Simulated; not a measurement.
# C₃H₈BN: a spread of methods and bases

How do the results and run time of C₃H₈BN respond when the settings are drawn wide?

Program: an electronic-structure code, Gaussian basis. Level of theory: the settings change from run to run. These are calculated values, not measurements.

**1. The geometry**

The geometry comes from an earlier relaxation with PBE0-D4 in a triple-zeta def2 set; it is a stationary point, not always the lowest conformer.

SMILES `BNCC=C`, 13 atoms, charge 0, spin multiplicity 1.

Atoms are counted from 1 here; the program's logs count them from 0.

Bond lengths: B1–N2 1.384 Å, B1–H6 1.197 Å, B1–H7 1.198 Å, N2–C3 1.450 Å, N2–H8 1.009 Å, C3–C4 1.495 Å, C3–H9 1.094 Å, C3–H10 1.096 Å, C4–C5 1.325 Å, C4–H11 1.088 Å, C5–H12 1.086 Å, C5–H13 1.084 Å. Angles: N2–B1–H6 118.8°, N2–B1–H7 118.8°, H6–B1–H7 122.3°, B1–N2–C3 127.0°, B1–N2–H8 119.7°, C3–N2–H8 113.2°, N2–C3–C4 112.1°, N2–C3–H9 107.0°, N2–C3–H10 110.6°, C4–C3–H9 110.2°, C4–C3–H10 109.5°, H9–C3–H10 107.4°, C3–C4–C5 124.2°, C3–C4–H11 115.7°, C5–C4–H11 120.1°, C4–C5–H12 121.3°, C4–C5–H13 121.8°, H12–C5–H13 117.0°.

**2. rPW86-PBE/aug-cc-pVTZ**

Options: charge -1, multiplicity 2.

in.yaml

```yaml
crystal:
  periodic: [false, false, false]
  atoms:
    - {symbol: B, position_ang: [-0.599912, 1.526968, 1.749531]}
    - {symbol: N, position_ang: [-0.715082, 0.463957, 0.870923]}
    - {symbol: C, position_ang: [-0.165351, 0.374673, -0.467584]}
    - {symbol: C, position_ang: [0.814209, -0.747309, -0.599022]}
    - {symbol: C, position_ang: [0.692261, -1.746337, -1.460637]}
    - {symbol: H, position_ang: [-1.101875, 1.438040, 2.832315]}
    - {symbol: H, position_ang: [-0.002149, 2.504634, 1.398599]}
    - {symbol: H, position_ang: [-1.201453, -0.372564, 1.157957]}
    - {symbol: H, position_ang: [0.325050, 1.329635, -0.677049]}
    - {symbol: H, position_ang: [-0.965848, 0.248744, -1.205569]}
    - {symbol: H, position_ang: [1.662407, -0.714180, 0.081623]}
    - {symbol: H, position_ang: [-0.150958, -1.802393, -2.142809]}
    - {symbol: H, position_ang: [1.429002, -2.538568, -1.523479]}
basis:
  gaussian: {orbitals: aug-cc-pVTZ}
total_charge: -1
magnetization: {spin_polarized: true, initial_magnetization: 1}
hamiltonian: {xc: {name: rPW86-PBE}}
```

On the command line:

```sh
> dft run in.yaml --threads 4 --pin off --events-out ev --progress --plain --max-ram 10444MiB
```

What it wrote:

```text
Functional definition: rPW86-PBE
  name "rPW86-PBE"
  cite "Murray, Lee & Langreth, J. Chem. Theory Comput. 5, 2754 (2009) doi:10.1021/ct900365q"
  cite "Perdew, Burke & Ernzerhof, Phys. Rev. Lett. 77, 3865 (1996) doi:10.1103/PhysRevLett.77.3865"
  parent pbe
  exchange = rpw86_x
  correlation = pbe_c
1543 factors; their error is unknown
mean field evaluation 1: about -5405.4487 eV, gradient 5.6e1 eV
mean field evaluation 2: about -5203.4335 eV, gradient 1.5e2 eV
mean field evaluation 4: about -5416.7034 eV, gradient 2.8e1 eV
mean field evaluation 8: about -5422.1334 eV, gradient 1.8e0 eV
mean field evaluation 16: about -5422.1142 eV, gradient 4.3e-2 eV
mean field evaluation 32: about -5422.1143 eV, gradient 2.7e-4 eV
mean field evaluation 64: about -5421.8803 eV, gradient 1.7e0 eV
mean field evaluation 96: about -5422.0458 eV, gradient 2.0e0 eV
a density is far from that of the atoms, so the factors are made again for it
2389 factors; integrals over basis functions are off by at most 9.5e-4 eV
mean field -5422.11417545 eV, -199.2590207068 hartree, gradient 9.2e-7 eV, S^2 0.750213; 0 other end points of the search recorded, 0 dependent functions left out
reference -5422.11429308 eV, -199.2590250294 hartree; 20, 19 occupied and 394, 395 virtual orbitals, 2389 factors
Total energy: -5422.11429308 eV, -199.2590250294 hartree
```

Run time: 4.2 min. Hardware: 4 threads of Arm Neoverse V2, shared host; peak memory 3.2 GiB.

⟨S²⟩ 0.750.

**3. PBEsol/STO-3G**

Options: atoms shaken by 0.03 Å.

in.yaml

```yaml
crystal:
  periodic: [false, false, false]
  atoms:
    - {symbol: B, position_ang: [-0.594888, 1.530812, 1.703865]}
    - {symbol: N, position_ang: [-0.745938, 0.387965, 0.858349]}
    - {symbol: C, position_ang: [-0.180088, 0.409402, -0.503168]}
    - {symbol: C, position_ang: [0.805710, -0.756796, -0.587008]}
    - {symbol: C, position_ang: [0.678991, -1.737291, -1.448582]}
    - {symbol: H, position_ang: [-1.120089, 1.431401, 2.851873]}
    - {symbol: H, position_ang: [0.032311, 2.463359, 1.357807]}
    - {symbol: H, position_ang: [-1.176446, -0.386608, 1.123795]}
    - {symbol: H, position_ang: [0.295898, 1.320000, -0.673806]}
    - {symbol: H, position_ang: [-0.949356, 0.245740, -1.203321]}
    - {symbol: H, position_ang: [1.653869, -0.651848, 0.058074]}
    - {symbol: H, position_ang: [-0.191703, -1.798098, -2.190036]}
    - {symbol: H, position_ang: [1.483021, -2.520266, -1.530746]}
basis:
  gaussian: {orbitals: STO-3G}
hamiltonian: {xc: {name: PBEsol}}
output: {forces: true}
```

The command is unchanged.

What it wrote:

```text
Functional definition: PBEsol
  name "PBEsol"
  cite "Perdew et al., Phys. Rev. Lett. 100, 136406 (2008) doi:10.1103/PhysRevLett.100.136406"
  cite "Perdew, Burke & Ernzerhof, Phys. Rev. Lett. 77, 3865 (1996) doi:10.1103/PhysRevLett.77.3865"
  parent pbesol
  exchange = pbesol_x
  correlation = pbesol_c
455 factors; integrals over basis functions are off by at most 4.4e-5 eV
mean field evaluation 1: about -5309.2023 eV, gradient 9.5e0 eV
mean field evaluation 2: about -5309.0465 eV, gradient 1.2e1 eV
mean field evaluation 4: about -5309.4447 eV, gradient 1.1e0 eV
mean field evaluation 8: about -5309.2760 eV, gradient 2.3e-2 eV
mean field -5309.27600112 eV, -195.1122942847 hartree, gradient 2.5e-5 eV, S^2 0.000000; 0 other end points of the search recorded, 0 dependent functions left out
the calculation of the forces begins
reference -5309.27602713 eV, -195.1122952405 hartree; 19, 19 occupied and 14, 14 virtual orbitals, 455 factors
Total energy: -5309.27602713 eV, -195.1122952405 hartree
Atom 0 at    -0.594888     1.530812     1.703865 Å, force    -1.343588    -2.176925     1.586912 eV/Å
Atom 1 at    -0.745938     0.387965     0.858349 Å, force     4.133887    10.178846    -0.601247 eV/Å
Atom 2 at    -0.180088     0.409402    -0.503168 Å, force     0.317747    -3.657763     1.804329 eV/Å
Atom 3 at     0.805710    -0.756796    -0.587008 Å, force    -0.634549     1.848582    -0.253954 eV/Å
Atom 4 at     0.678991    -1.737291    -1.448582 Å, force    -0.273331    -2.235434    -2.273363 eV/Å
Atom 5 at    -1.120089     1.431401     2.851873 Å, force     0.953906     0.319201    -1.979577 eV/Å
Atom 6 at     0.032311     2.463359     1.357807 Å, force    -0.118650    -0.005727    -0.141581 eV/Å
Atom 7 at    -1.176446    -0.386608     1.123795 Å, force    -3.956250    -7.131737     2.180496 eV/Å
Atom 8 at     0.295898     1.320000    -0.673806 Å, force     1.318048     2.761308    -0.356966 eV/Å
Atom 9 at    -0.949356     0.245740    -1.203321 Å, force    -1.866992    -0.200805    -1.917292 eV/Å
Atom 10 at     1.653869    -0.651848     0.058074 Å, force     1.124715    -0.110303     0.910129 eV/Å
Atom 11 at    -0.191703    -1.798098    -2.190036 Å, force     1.172954     0.023395     1.039530 eV/Å
Atom 12 at     1.483021    -2.520266    -1.530746 Å, force    -0.827896     0.387363     0.002585 eV/Å
Dipole moment:    -0.017503    -0.336850    -0.316395 e Å
```

It took 0.51 s on 4 threads of Arm Neoverse V2, shared host.

Largest force 11.003 eV/Å, dipole 2.22 D.

**4. SPW92/cc-pVTZ**

Set apart from the defaults: relativity set to none.

in.yaml

```yaml
crystal:
  periodic: [false, false, false]
  atoms:
    - {symbol: B, position_ang: [-0.599912, 1.526968, 1.749531]}
    - {symbol: N, position_ang: [-0.715082, 0.463957, 0.870923]}
    - {symbol: C, position_ang: [-0.165351, 0.374673, -0.467584]}
    - {symbol: C, position_ang: [0.814209, -0.747309, -0.599022]}
    - {symbol: C, position_ang: [0.692261, -1.746337, -1.460637]}
    - {symbol: H, position_ang: [-1.101875, 1.438040, 2.832315]}
    - {symbol: H, position_ang: [-0.002149, 2.504634, 1.398599]}
    - {symbol: H, position_ang: [-1.201453, -0.372564, 1.157957]}
    - {symbol: H, position_ang: [0.325050, 1.329635, -0.677049]}
    - {symbol: H, position_ang: [-0.965848, 0.248744, -1.205569]}
    - {symbol: H, position_ang: [1.662407, -0.714180, 0.081623]}
    - {symbol: H, position_ang: [-0.150958, -1.802393, -2.142809]}
    - {symbol: H, position_ang: [1.429002, -2.538568, -1.523479]}
basis:
  gaussian: {orbitals: cc-pVTZ}
hamiltonian: {xc: {name: SPW92}, pseudopotentials: {relativity: none}}
output: {forces: true}
```

Same command.

What it wrote:

```text
Functional definition: SPW92
  name "SPW92"
  cite "Dirac, Proc. Camb. Phil. Soc. 26, 376 (1930) doi:10.1017/S0305004100016108"
  cite "Slater, Phys. Rev. 81, 385 (1951) doi:10.1103/PhysRev.81.385"
  cite "Perdew & Wang, Phys. Rev. B 45, 13244 (1992) doi:10.1103/PhysRevB.45.13244"
  exchange = slater_x
  correlation = pw_c
1359 factors; their error is unknown
mean field evaluation 1: about -5343.9406 eV, gradient 8.1e1 eV
mean field evaluation 2: about -5311.0670 eV, gradient 1.4e2 eV
mean field evaluation 4: about -5358.6373 eV, gradient 1.4e1 eV
mean field evaluation 8: about -5359.0882 eV, gradient 1.0e-1 eV
mean field evaluation 16: about -5359.0579 eV, gradient 3.3e-4 eV
mean field -5359.05792196 eV, -196.9417461320 hartree, gradient 3.0e-5 eV, S^2 0.000000; 0 other end points of the search recorded, 0 dependent functions left out
the calculation of the forces begins
reference -5359.05796258 eV, -196.9417476247 hartree; 19, 19 occupied and 243, 243 virtual orbitals, 1359 factors
Total energy: -5359.05796258 eV, -196.9417476247 hartree
Atom 0 at    -0.599912     1.526968     1.749531 Å, force    -0.023454    -0.218031    -0.167122 eV/Å
Atom 1 at    -0.715082     0.463957     0.870923 Å, force     0.367017     0.551931    -0.212717 eV/Å
Atom 2 at    -0.165351     0.374673    -0.467584 Å, force     0.185539    -0.449926     0.395327 eV/Å
Atom 3 at     0.814209    -0.747309    -0.599022 Å, force    -0.439711     0.219079    -0.126717 eV/Å
Atom 4 at     0.692261    -1.746337    -1.460637 Å, force     0.021767     0.204924     0.179914 eV/Å
Atom 5 at    -1.101875     1.438040     2.832315 Å, force    -0.078486    -0.039916     0.138780 eV/Å
Atom 6 at    -0.002149     2.504634     1.398599 Å, force     0.096621     0.121304    -0.101731 eV/Å
Atom 7 at    -1.201453    -0.372564     1.157957 Å, force    -0.247973    -0.448437     0.138439 eV/Å
Atom 8 at     0.325050     1.329635    -0.677049 Å, force     0.142236     0.313296    -0.025394 eV/Å
Atom 9 at    -0.965848     0.248744    -1.205569 Å, force    -0.226312    -0.062346    -0.230303 eV/Å
Atom 10 at     1.662407    -0.714180     0.081623 Å, force     0.250811     0.027401     0.224111 eV/Å
Atom 11 at    -0.150958    -1.802393    -2.142809 Å, force    -0.274866     0.011440    -0.200826 eV/Å
Atom 12 at     1.429002    -2.538568    -1.523479 Å, force     0.226811    -0.230718    -0.011761 eV/Å
Dipole moment:    -0.021321    -0.323566    -0.274923 e Å
```

It took 1.4 s on 4 threads of Arm Neoverse V2, shared host.

Largest force 0.696 eV/Å, dipole 2.04 D.

**5. r2SCAN/6-31G***

This run has a grid of angular degree 11, relativity set to scalar.

in.yaml: that of step 4 with these lines changed.

```diff
@@ -17,4 +17,4 @@
 basis:
-  gaussian: {orbitals: cc-pVTZ}
-hamiltonian: {xc: {name: SPW92}, pseudopotentials: {relativity: none}}
+  gaussian: {orbitals: "6-31G*", final_grid: {core_spheres: 5, valence_spheres: 4, degree: 11}}
+hamiltonian: {xc: {name: r2SCAN}, pseudopotentials: {relativity: scalar}}
 output: {forces: true}
```

Launched as before.

What it wrote:

```text
Functional definition: r2SCAN
  name "r2SCAN"
  cite "Furness, Kaplan, Ning, Perdew & Sun, J. Phys. Chem. Lett. 11, 8208 (2020) doi:10.1021/acs.jpclett.0c02405"
  cite "Furness, Kaplan, Ning, Perdew & Sun, J. Phys. Chem. Lett. 11, 9248 (2020) doi:10.1021/acs.jpclett.0c03077"
  parent r2scan
  parameter k0 = 0.174
  parameter k1 = 0.065
  parameter a1 = 4.9479
  exchange = r2scan_x(k0 = k0, k1 = k1, a1 = a1)
  correlation = r2scan_c
1174 factors; their error is unknown
mean field evaluation 1: about -5398.7024 eV, gradient 5.7e1 eV
mean field evaluation 2: about -5390.3753 eV, gradient 8.1e1 eV
mean field evaluation 4: about -5406.1688 eV, gradient 4.2e0 eV
mean field evaluation 8: about -5406.2767 eV, gradient 8.6e-1 eV
mean field evaluation 16: about -5406.1859 eV, gradient 4.9e-4 eV
mean field -5406.18594502 eV, -198.6736690352 hartree, gradient 3.4e-5 eV, S^2 0.000000; 0 other end points of the search recorded, 0 dependent functions left out
the calculation of the forces begins
reference -5406.18595794 eV, -198.6736695097 hartree; 19, 19 occupied and 72, 72 virtual orbitals, 1174 factors
Total energy: -5406.18595794 eV, -198.6736695097 hartree
Relativity: scalar
Atom 0 at    -0.599912     1.526968     1.749531 Å, force     0.030573     0.269208     0.300473 eV/Å
Atom 1 at    -0.715082     0.463957     0.870923 Å, force    -0.124854     0.087710    -0.015141 eV/Å
Atom 2 at    -0.165351     0.374673    -0.467584 Å, force     0.101549    -0.083469    -0.081512 eV/Å
Atom 3 at     0.814209    -0.747309    -0.599022 Å, force     0.087520     0.126487     0.217746 eV/Å
Atom 4 at     0.692261    -1.746337    -1.460637 Å, force    -0.046534    -0.296105    -0.203509 eV/Å
Atom 5 at    -1.101875     1.438040     2.832315 Å, force    -0.034737    -0.052142     0.027942 eV/Å
Atom 6 at    -0.002149     2.504634     1.398599 Å, force     0.055089    -0.007313    -0.057723 eV/Å
Atom 7 at    -1.201453    -0.372564     1.157957 Å, force    -0.024341    -0.223961    -0.006850 eV/Å
Atom 8 at     0.325050     1.329635    -0.677049 Å, force     0.029906     0.218766    -0.076118 eV/Å
Atom 9 at    -0.965848     0.248744    -1.205569 Å, force    -0.086422    -0.018103    -0.065778 eV/Å
Atom 10 at     1.662407    -0.714180     0.081623 Å, force     0.071265     0.102132     0.133519 eV/Å
Atom 11 at    -0.150958    -1.802393    -2.142809 Å, force    -0.111337    -0.049703    -0.152166 eV/Å
Atom 12 at     1.429002    -2.538568    -1.523479 Å, force     0.052323    -0.073505    -0.020883 eV/Å
Dipole moment:    -0.021810    -0.332381    -0.261052 e Å
```

Run time: 0.85 s. Hardware: 4 threads of Arm Neoverse V2, shared host.

Largest force 0.405 eV/Å, dipole 2.03 D.

**6. PBE-QIDH/STO-3G**

This run has charge -1, multiplicity 2.

in.yaml: that of step 5 with these lines changed.

```diff
@@ -17,4 +17,5 @@
 basis:
-  gaussian: {orbitals: "6-31G*", final_grid: {core_spheres: 5, valence_spheres: 4, degree: 11}}
-hamiltonian: {xc: {name: r2SCAN}, pseudopotentials: {relativity: scalar}}
-output: {forces: true}
+  gaussian: {orbitals: STO-3G}
+total_charge: -1
+magnetization: {spin_polarized: true, initial_magnetization: 1}
+hamiltonian: {xc: {name: PBE-QIDH}}
```

Launched as before.

What it wrote:

```text
Functional definition: PBE-QIDH
  name "PBE-QIDH"
  cite "Brémond, Sancho-García, Pérez-Jiménez & Adamo, J. Chem. Phys. 141, 031101 (2014) doi:10.1063/1.4890314"
  cite "Perdew, Burke & Ernzerhof, Phys. Rev. Lett. 77, 3865 (1996) doi:10.1103/PhysRevLett.77.3865"
  parameter a = 3^(-1/3)
  parameter c = 1/3
  exchange = (1 - a)*pbe_x + a*exact_x
  correlation = (1 - c)*pbe_c + c*(mp2_os + mp2_ss)
456 factors; integrals over basis functions are off by at most 3.0e-5 eV
mean field evaluation 1: about -5317.6192 eV, gradient 1.5e1 eV
mean field evaluation 2: about -5317.7616 eV, gradient 1.5e1 eV
mean field evaluation 4: about -5319.6067 eV, gradient 1.5e0 eV
mean field evaluation 8: about -5319.7621 eV, gradient 4.6e-1 eV
mean field evaluation 16: about -5319.7877 eV, gradient 1.8e-2 eV
mean field -5319.78773654 eV, -195.4985934361 hartree, gradient 9.2e-6 eV, S^2 0.755116; 2 other end points of the search recorded, 0 dependent functions left out
5 core orbitals not correlated: weight in the atoms' cores, before any rotation towards them, 1.000 or more for the frozen orbitals, at most 0.000 for the correlated occupied ones
reference -5319.78774387 eV, -195.4985937057 hartree; 15, 14 occupied and 13, 14 virtual orbitals, 456 factors
second order -7.40385410 eV of doubles, -0.00000000 eV of singles
Total energy: -5322.25569524 eV, -195.5892892456 hartree
```

It took 0.9 s on 4 threads of Arm Neoverse V2, shared host.

⟨S²⟩ 0.755.

**7. r2SCAN0/def2-TZVPP**

This run has D4 dispersion.

in.yaml: that of step 6 with these lines changed.

```diff
@@ -17,5 +17,4 @@
 basis:
-  gaussian: {orbitals: STO-3G}
-total_charge: -1
-magnetization: {spin_polarized: true, initial_magnetization: 1}
-hamiltonian: {xc: {name: PBE-QIDH}}
+  gaussian: {orbitals: def2-TZVPP}
+hamiltonian: {xc: {name: r2SCAN0}, dispersion: d4}
+output: {forces: true}
```

Same command.

What it wrote:

```text
Functional definition: r2SCAN0
  name "r2SCAN0"
  cite "Bursch, Neugebauer, Ehlert & Grimme, J. Chem. Phys. 156, 134105 (2022) doi:10.1063/5.0086040"
  cite "Furness, Kaplan, Ning, Perdew & Sun, J. Phys. Chem. Lett. 11, 8208 (2020) doi:10.1021/acs.jpclett.0c02405"
  cite "Furness, Kaplan, Ning, Perdew & Sun, J. Phys. Chem. Lett. 11, 9248 (2020) doi:10.1021/acs.jpclett.0c03077"
  parent r2scan
  parameter a = 0.25
  parameter k0 = 0.174
  parameter k1 = 0.065
  parameter a1 = 4.9479
  exchange = (1 - a)*r2scan_x(k0 = k0, k1 = k1, a1 = a1) + a*exact_x
  correlation = r2scan_c
1336 factors; their error is unknown
mean field evaluation 1: about -5397.7828 eV, gradient 6.0e1 eV
mean field evaluation 2: about -5394.6700 eV, gradient 7.0e1 eV
mean field evaluation 4: about -5405.9317 eV, gradient 3.3e0 eV
mean field evaluation 8: about -5405.9616 eV, gradient 1.4e-1 eV
mean field evaluation 16: about -5405.9566 eV, gradient 5.3e-4 eV
mean field -5405.95661118 eV, -198.6652411717 hartree, gradient 2.0e-5 eV, S^2 0.000000; 0 other end points of the search recorded, 0 dependent functions left out
the calculation of the forces begins
reference -5405.95662278 eV, -198.6652415980 hartree; 19, 19 occupied and 248, 248 virtual orbitals, 1336 factors
Total energy: -5406.02306575 eV, -198.6676833323 hartree
Atom 0 at    -0.599912     1.526968     1.749531 Å, force    -0.003478    -0.007705    -0.006414 eV/Å
Atom 1 at    -0.715082     0.463957     0.870923 Å, force    -0.064105    -0.103096     0.096480 eV/Å
Atom 2 at    -0.165351     0.374673    -0.467584 Å, force    -0.027894     0.081539    -0.112419 eV/Å
Atom 3 at     0.814209    -0.747309    -0.599022 Å, force     0.049717    -0.129395    -0.045405 eV/Å
Atom 4 at     0.692261    -1.746337    -1.460637 Å, force     0.006254     0.048789     0.037023 eV/Å
Atom 5 at    -1.101875     1.438040     2.832315 Å, force     0.056535     0.009128    -0.122869 eV/Å
Atom 6 at    -0.002149     2.504634     1.398599 Å, force    -0.066285    -0.110358     0.036594 eV/Å
Atom 7 at    -1.201453    -0.372564     1.157957 Å, force     0.117071     0.200791    -0.071776 eV/Å
Atom 8 at     0.325050     1.329635    -0.677049 Å, force    -0.076937    -0.156541     0.039020 eV/Å
Atom 9 at    -0.965848     0.248744    -1.205569 Å, force     0.128775     0.013414     0.119398 eV/Å
Atom 10 at     1.662407    -0.714180     0.081623 Å, force    -0.137496    -0.009340    -0.109739 eV/Å
Atom 11 at    -0.150958    -1.802393    -2.142809 Å, force     0.139808     0.020140     0.121368 eV/Å
Atom 12 at     1.429002    -2.538568    -1.523479 Å, force    -0.121963     0.142634     0.018738 eV/Å
Dipole moment:    -0.022352    -0.287807    -0.243306 e Å
```

It took 6.5 s on 4 threads of Arm Neoverse V2, shared host; peak memory 0.73 GiB.

Largest force 0.243 eV/Å, dipole 1.81 D.

**8. RPA/aug-cc-pVTZ**

This run has atoms shaken by 0.08 Å, a grid of angular degree 23, correlated electrons set to outside_noble_gas.

in.yaml

```yaml
crystal:
  periodic: [false, false, false]
  atoms:
    - {symbol: B, position_ang: [-0.673806, 1.547246, 1.920688]}
    - {symbol: N, position_ang: [-0.798952, 0.515739, 0.852137]}
    - {symbol: C, position_ang: [-0.143883, 0.436325, -0.452324]}
    - {symbol: C, position_ang: [0.757497, -0.784403, -0.594803]}
    - {symbol: C, position_ang: [0.733394, -1.858218, -1.450166]}
    - {symbol: H, position_ang: [-1.004207, 1.469853, 2.762955]}
    - {symbol: H, position_ang: [0.032933, 2.556990, 1.552903]}
    - {symbol: H, position_ang: [-1.275757, -0.455487, 1.148200]}
    - {symbol: H, position_ang: [0.216708, 1.420475, -0.651130]}
    - {symbol: H, position_ang: [-0.798884, 0.244758, -1.274008]}
    - {symbol: H, position_ang: [1.658938, -0.825792, 0.102793]}
    - {symbol: H, position_ang: [-0.161940, -1.782243, -2.251793]}
    - {symbol: H, position_ang: [1.424873, -2.484550, -1.454385]}
basis:
  gaussian: {orbitals: aug-cc-pVTZ, final_grid: {core_spheres: 8, valence_spheres: 7, degree: 23}}
hamiltonian: {xc: {name: HSE06}}
correlation: {method: rpa, electrons: outside_noble_gas}
```

The command is unchanged.

What it wrote:

```text
Functional definition: HSE06
  name "HSE06"
  cite "Heyd, Scuseria & Ernzerhof, J. Chem. Phys. 118, 8207 (2003) doi:10.1063/1.1564060"
  cite "Krukau, Vydrov, Izmaylov & Scuseria, J. Chem. Phys. 125, 224106 (2006) doi:10.1063/1.2404663"
  cite "Heyd & Scuseria, J. Chem. Phys. 120, 7274 (2004) doi:10.1063/1.1668634"
  cite "Ernzerhof & Perdew, J. Chem. Phys. 109, 3313 (1998) doi:10.1063/1.476928"
  cite "Perdew, Burke & Ernzerhof, Phys. Rev. Lett. 77, 3865 (1996) doi:10.1103/PhysRevLett.77.3865"
  parent pbe
  parameter a = 0.25
  parameter omega = 0.11/bohr
  # The whole range is PBE's own exchange, as in plane waves. The composition of these papers is wPBEh.
  exchange = pbe_x - a*pbe_x_sr(omega) + a*exact_x_sr(omega)
  correlation = pbe_c
2335 factors; integrals over basis functions are off by at most 1.2e-3 eV
179 factors; integrals over basis functions are off by at most 1.4e-6 eV
mean field evaluation 1: about -5387.8527 eV, gradient 6.8e1 eV
mean field evaluation 2: about -5388.1791 eV, gradient 6.8e1 eV
mean field evaluation 4: about -5397.8499 eV, gradient 2.4e1 eV
mean field evaluation 8: about -5399.2080 eV, gradient 9.7e-1 eV
mean field evaluation 16: about -5399.2279 eV, gradient 3.1e-4 eV
mean field -5399.22791832 eV, -198.4179662702 hartree, gradient 4.5e-6 eV, S^2 0.000000; 0 other end points of the search recorded, 0 dependent functions left out
5 core orbitals not correlated: weight in the atoms' cores, before any rotation towards them, 1.000 or more for the frozen orbitals, at most 0.000 for the correlated occupied ones
reference -5369.12758042 eV, -197.3117992551 hartree; 14, 14 occupied and 395, 395 virtual orbitals, 2335 factors
Total energy: -5404.67402671 eV, -198.6181070619 hartree
```

Wall time 21 s (4 threads of Arm Neoverse V2, shared host); peak memory 2.4 GiB.

[end of part 1 of 2]
